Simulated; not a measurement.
# CHClNSi (doublet): from a generated start to a stationary point

Aim: relax a generated start of CHClNSi (doublet) and see which bonds hold.

Method: UKS PBE0/def2-SVP; program: unnamed code, Gaussian basis.

8 further runs of the same task are left out: 1 that didn't finish, 7 set aside as unsound or not needed.

**1. The system as given**

5 atoms, charge 0, spin multiplicity 2.

Atoms are counted from 1 here; the program's logs count them from 0.

Bond lengths: N1–C2 1.219 Å, C2–Si3 1.888 Å, Si3–Cl4 1.952 Å, Si3–H5 1.507 Å. Angles: N1–C2–Si3 178.3°, C2–Si3–Cl4 111.9°, C2–Si3–H5 111.7°, Cl4–Si3–H5 108.3°.

As a file:

```xyz
5
CHClNSi
N     0.7669   -2.2989    0.9091
C     0.4119   -1.2092    0.4938
Si   -0.0831    0.4915   -0.1596
Cl   -1.8301    0.4567   -1.0299
H    -0.1235    1.5201    0.9404
```

The start is a generated structure. Sticks and bond lists go by distance. 

**2. Relaxation**

Input file in.yaml:

```yaml
crystal:
  periodic: [false, false, false]
  atoms:
    - {symbol: N, position_ang: [0.766900, -2.298900, 0.909100]}
    - {symbol: C, position_ang: [0.411900, -1.209200, 0.493800]}
    - {symbol: Si, position_ang: [-0.083100, 0.491500, -0.159600]}
    - {symbol: Cl, position_ang: [-1.830100, 0.456700, -1.029900]}
    - {symbol: H, position_ang: [-0.123500, 1.520100, 0.940400]}
basis:
  gaussian: {orbitals: def2-SVP}
magnetization: {spin_polarized: true, initial_magnetization: 1}
hamiltonian: {xc: pbe0}
relax: {f_tol: 0.01, max_steps: 150}
```

Run with:

```
> dft run in.yaml --threads 1 --pin off --events-out ev --progress --plain --max-ram 24576MiB --backend cuda --devices 0, --max-vram 18GiB
```

Log, cut to the lines that bear on the results:

```text
Functional definition: PBE0
  name "PBE0"
  cite "Adamo & Barone, J. Chem. Phys. 110, 6158 (1999) doi:10.1063/1.478522"
  cite "Perdew, Burke & Ernzerhof, Phys. Rev. Lett. 77, 3865 (1996) doi:10.1103/PhysRevLett.77.3865"
  parent pbe
[...]
725 factors; integrals over basis functions are off by at most 2.5e-4 eV
[...]
mean field -22923.73187562 eV, -842.4316081654 hartree, gradient 6.7e-5 eV, S^2 0.754533; 0 other end points of the search recorded, 0 dependent functions left out
[...]
reference -22923.73189483 eV, -842.4316088713 hartree; 23, 22 occupied and 46, 47 virtual orbitals, 725 factors
relax step   1: F+E_penalty+E_count = -22923.73187562 eV  Δ(F+E_penalty+E_count) = +0.000e0 eV  max|allowed force component| = 5.244e0 eV/Å  Δτ_max = 0.0000 Å  (35 SCF iters, accepted)
[...]
relax step   7: F+E_penalty+E_count = -22924.06475659 eV  Δ(F+E_penalty+E_count) = -3.326e-4 eV  max|allowed force component| = 1.359e-2 eV/Å  Δτ_max = 0.0105 Å  (38 SCF iters, accepted)
[...]
relax step   8: F+E_penalty+E_count = -22924.06476388 eV  Δ(F+E_penalty+E_count) = -7.293e-6 eV  max|allowed force component| = 2.860e-3 eV/Å  Δτ_max = 0.0012 Å  (27 SCF iters, accepted)
725 factors; integrals over basis functions are off by at most 2.3e-4 eV
mean field -22924.06476388 eV, -842.4438415835 hartree, gradient 7.4e-5 eV, S^2 0.753428; 1 other end points of the search recorded, 0 dependent functions left out
[...]
reference -22924.06478306 eV, -842.4438422882 hartree; 23, 22 occupied and 46, 47 virtual orbitals, 725 factors
Total energy: -22924.06478306 eV, -842.4438422882 hartree
Atom 0 at     0.737573    -2.221390     0.876301 Å, force     0.002346    -0.001747     0.002114 eV/Å
Atom 1 at     0.385451    -1.174653     0.514667 Å, force    -0.002860     0.000127    -0.002326 eV/Å
Atom 2 at    -0.043397     0.493787    -0.146201 Å, force     0.000977     0.001510     0.000407 eV/Å
Atom 3 at    -1.874058     0.396567    -1.071827 Å, force    -0.000447     0.000160    -0.000142 eV/Å
Atom 4 at    -0.063468     1.465889     0.980860 Å, force    -0.000015    -0.000049    -0.000052 eV/Å
Dipole moment:    -0.009671     0.591735    -0.116061 e Å
```

Run time: 78 s. Hardware: 1 × NVIDIA H100 80GB HBM3 with 1 thread of AMD EPYC 7R13 (Zen 3), shared host; peak host memory 2 GiB.

Along the way:

```
step  energy from step 1 (eV)  largest force component (eV/Å)
   1                   0.0000                          5.2443
   2                  -0.3260                          0.4681
   3                  -0.3313                          0.1565
   4                  -0.3323                          0.0307
   5                  -0.3325                          0.0381
   6                  -0.3323                          0.0595
   7                  -0.3329                          0.0136
   8                  -0.3329                          0.0029
```

Close pairs (by a distance rule), those that changed most:

```
   bond  before (Å)  after (Å)  change (Å)
Si3–Cl4       1.952      2.054      +0.102
  N1–C2       1.219      1.162      -0.057
 C2–Si3       1.888      1.845      -0.043
 Si3–H5       1.507      1.489      -0.018
```

Mulliken charges at the end point, from the report:

```
atom  value (e)
  N1      -0.04
  C2      -0.23
 Si3       0.49
 Cl4      -0.20
  H5      -0.01
```

At the end: Bond lengths: N1–C2 1.162 Å, C2–Si3 1.845 Å, Si3–Cl4 2.054 Å, Si3–H5 1.489 Å. Angles: N1–C2–Si3 175.1°, C2–Si3–Cl4 109.0°, C2–Si3–H5 108.8°, Cl4–Si3–H5 111.1°.

**3. Summary of results**

| quantity | value |
| --- | --- |
| steps | 8 |
| energy gained | 0.333 eV |
| shift from the start (rms) | 0.074 Å |
| total energy | -22924.0648 eV |
| dipole moment | 2.90 D |
| ⟨S²⟩ | 0.753 |

The bonds of the start are those of the end. Si3–Cl4 went from 1.952 to 2.054 Å. No vibrations were run, so this is a stationary point, not a proven minimum, and this spin need not be the ground state's.
